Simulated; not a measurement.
# Ba: energy over two strains, part 3 of 3

How does the energy of Ba (Fm-3m, No. 225; 1 atom in the cell) change over two coordinates at once? A grid of runs gives the map.

DFT PBEsol, scalar-relativistic, plane waves, PAW.

## (14) The run at (−14.7 %, 0.0 %)

The input, input.yaml:

```yaml
crystal:
  lattice:
    - [-0.2260242254, 3.081448199, 3.081448199]
    - [2.8554239736, 0.0, 2.8554239736]
    - [3.081448199, 3.081448199, -0.2260242254]
  atoms:
    - { symbol: Ba, position: [0.0, 0.0, 0.0] }
basis:
  ecutwfc: 420
kpoints:
  mp_grid: { grid: [12, 12, 12] }
hamiltonian:
  xc: pbesol
  pseudopotentials: { kind: paw }
scf:
  occupations: { method: gaussian, width: 0.15 }
output:
  forces: true
  stress: true
  eigenvalues: true
```

Run with:

```console
dft run input.yaml --threads 1 --pin off --max-ram 2048MiB --backend cpu --events-out ev --progress --plain --runs-dir out
```

Log (excerpt; [...] marks lines left out):

```text
Warning: RAYON_NUM_THREADS=1 ignored (pool sized by the plan → 1); use --threads N
[...]
Pseudopotentials: kind: paw
Pseudopotential: Ba, paw, valence charge 10, recommended cutoff 420 eV (normal), Ba.paw
Functional definition: PBEsol
[...]
Crystal: 1 atoms, lattice volume = 58.204 Å³
Basis set: ecut = 420 eV, 1143 PW (Γ), exchange–correlation on 60×54×60 points (8 copies of the dense FFT grid, shifted against one another)
[...]
Fermi energy:    6.339976 eV
[...]
--- Forces (eV/Å), atoms counted from 1 ---
  atom   1  Ba     0.00000000     0.00000000     0.00000000
[...]
--- Stress (GPa, compression-positive) ---
        0.287304      -0.000000       1.570173
       -0.000000      -0.255102       0.000000
        1.570173       0.000000       0.287304
  P = ⅓ Tr σ = 0.1065 GPa (1.065 kbar)
--- Band table (eV; the first three rows and the last of 280) ---
  k-point 0: bands = ["-22.3941", "-7.3101", "-7.2813", "-7.1846", "3.5478", "7.5986", "7.9642", "8.9466", "10.0757"]
[...]
```

Run time: 17 s. Hardware: 1 thread of Arm Neoverse N1, shared host; peak memory 0.42 GiB.

That is 42 meV/atom from the zero.

## (15) Grid point (−14.7 %, −14.7 %)

input.yaml, as its differences from that of step 14:

```diff
@@ -2,5 +2,5 @@
   lattice:
-    - [-0.2260242254, 3.081448199, 3.081448199]
-    - [2.8554239736, 0.0, 2.8554239736]
-    - [3.081448199, 3.081448199, -0.2260242254]
+    - [-0.2260242254, 2.8554239736, 2.8554239736]
+    - [2.8554239736, -0.2260242254, 2.8554239736]
+    - [3.081448199, 3.081448199, -0.4520484508]
   atoms:
```

Run with:

```console
dft run input.yaml --threads 1 --pin off --max-ram 2048MiB --backend cpu --events-out ev --progress --plain --runs-dir out
```

Log (excerpt; [...] marks lines left out):

```text
[...]
SCF converged after 6 iterations
Free energy (F): -5862.522405 eV
[...]
E sigma→0 (E₀):  -5862.512387 eV
Entropy (-TS):   -0.020036 eV (-20.036 meV/atom)
Fermi energy:    6.363458 eV
[...]
--- Forces (eV/Å), atoms counted from 1 ---
  atom   1  Ba     0.00000000     0.00000000     0.00000000
[...]
--- Stress (GPa, compression-positive) ---
        0.031136      -0.293796       1.420063
       -0.293796       0.031136       1.420063
        1.420063       1.420063       0.562746
  P = ⅓ Tr σ = 0.2083 GPa (2.083 kbar)
--- Band table (eV; the first three rows and the last of 476) ---
  k-point 0: bands = ["-22.3731", "-7.3176", "-7.2029", "-7.1369", "3.6013", "7.3635", "7.9138", "9.2258", "10.2551"]
[...]
```

Run time: 27 s. Hardware: 1 thread of Arm Neoverse N1, shared host; peak memory 0.51 GiB.

Energy on the map's scale: 79 meV/atom.

## (16) Changed: eigensolver.kind davidson

input.yaml, as its differences from that of step 15:

```diff
@@ -16,5 +16,6 @@
   occupations: { method: gaussian, width: 0.15 }
+  eigensolver: { kind: davidson }
 output:
   forces: true
+  eigenvalues: true
   stress: true
-  eigenvalues: true
```

Run with:

```console
dft run input.yaml --threads 1 --pin off --max-ram 2048MiB --backend cpu --events-out ev --progress --plain --runs-dir out
```

Log (excerpt; [...] marks lines left out):

```text
Warning: RAYON_NUM_THREADS=1 ignored (pool sized by the plan → 1); use --threads N
[...]
[... 3 set-up lines as earlier in the session ...]
[...]
Crystal: 1 atoms, lattice volume = 57.889 Å³
Basis set: ecut = 420 eV, 1139 PW (Γ), exchange–correlation on 60×60×60 points (8 copies of the dense FFT grid, shifted against one another)
[...]
Fermi energy:    6.363422 eV
[...]
--- Forces (eV/Å), atoms counted from 1 ---
  atom   1  Ba     0.00000000     0.00000000     0.00000000
[...]
--- Stress (GPa, compression-positive) ---
        0.031177      -0.293836       1.420121
       -0.293836       0.031177       1.420121
        1.420121       1.420121       0.562818
  P = ⅓ Tr σ = 0.2084 GPa (2.084 kbar)
--- Band table (eV; the first three rows and the last of 476) ---
  k-point 0: bands = ["-22.3733", "-7.3177", "-7.2030", "-7.1370", "3.6013", "7.3634", "7.9137", "9.2258", "10.2550"]
[...]
```

Run time: 36 s. Hardware: 1 thread of Arm Neoverse N1, shared host; peak memory 0.42 GiB.

```
    run     ending  energy change  pressure (GPa)  gap (eV)  force (eV/Å)  cycles  time
step 15  converged              0             0.2      0.00          0.00       6  27 s
variant  converged   0.0 meV/atom             0.2      0.00          0.00       6  36 s
```

Energy and cycle count are those of the reference, so the change (solver) left the result and the number of cycles as they were.

## (17) All points together

10 points were computed, 39 more follow by symmetry. Energies in meV/atom, from the relaxed crystal:

| engineering shear strain yz (%) ↓, engineering shear strain xz (%) → | −22.0 | −14.7 | −7.3 | 0.0 | 7.3 | 14.7 | 22.0 |
| --- | --- | --- | --- | --- | --- | --- | --- |
| 22.0 | 171 | 128 | 104 | 96 | 104 | 128 | 171 |
| 14.7 | 128 | 79 | 51 | 42 | 51 | 79 | 128 |
| 7.3 | 104 | 51 | 20 | 10 | 20 | 51 | 104 |
| 0.0 | 96 | 42 | 10 | 0 | 10 | 42 | 96 |
| −7.3 | 104 | 51 | 20 | 10 | 20 | 51 | 104 |
| −14.7 | 128 | 79 | 51 | 42 | 51 | 79 | 128 |
| −22.0 | 171 | 128 | 104 | 96 | 104 | 128 | 171 |

The pressure (GPa) at each point:

```
engineering shear strain yz (%) ↓, engineering shear strain xz (%) →  −22.0  −14.7  −7.3    0.0   7.3  14.7  22.0
                                                                22.0   0.45   0.33  0.26   0.24  0.26  0.33  0.45
                                                                14.7   0.33   0.21  0.13   0.11  0.13  0.21  0.33
                                                                 7.3   0.26   0.13  0.04   0.02  0.04  0.13  0.26
                                                                 0.0   0.24   0.11  0.02  −0.01  0.02  0.11  0.24
                                                                −7.3   0.26   0.13  0.04   0.02  0.04  0.13  0.26
                                                               −14.7   0.33   0.21  0.13   0.11  0.13  0.21  0.33
                                                               −22.0   0.45   0.33  0.26   0.24  0.26  0.33  0.45
```

## (18) What came out

This closing draws on all 3 parts. Changes of volume or cell count from the first structure of part 1.

| quantity | value |
| --- | --- |
| relaxed cell (conventional) | a = 6.163 Å, b = 6.163 Å, c = 6.163 Å, α = 90.00°, β = 90.00°, γ = 90.00° |
| space group (0.01 Å) | Fm-3m (No. 225) |
| volume | 58.52 Å³/atom |
| lowest point | (0.0 %, 0.0 %), 0 meV/atom |
| highest computed point | (−22.0 %, −22.0 %), 171 meV/atom above the lowest |
| pressure (GPa) | −0.01 at (0.0 %, 0.0 %) to 0.45 at (−22.0 %, −22.0 %); −0.01 at the lowest point |
| time for all points | 4.9 min on 1 thread, shared host |
| step 5, run with xc_grid 2, ecutrho_ratio 12 (against step 4) | 0.0 meV/atom |
| step 16, run with eigensolver.kind davidson (against step 15) | 0.0 meV/atom |

What this shows: The cell shrank by 13.4 % in volume on relaxing. The lowest computed point is at (0.0 %, 0.0 %), which is the relaxed crystal itself. The grid shows no other well, apart from its symmetry copies. The highest computed point, (−22.0 %, −22.0 %), lies 171 meV/atom above the lowest. Round the minimum the two coordinates are nearly uncoupled. 
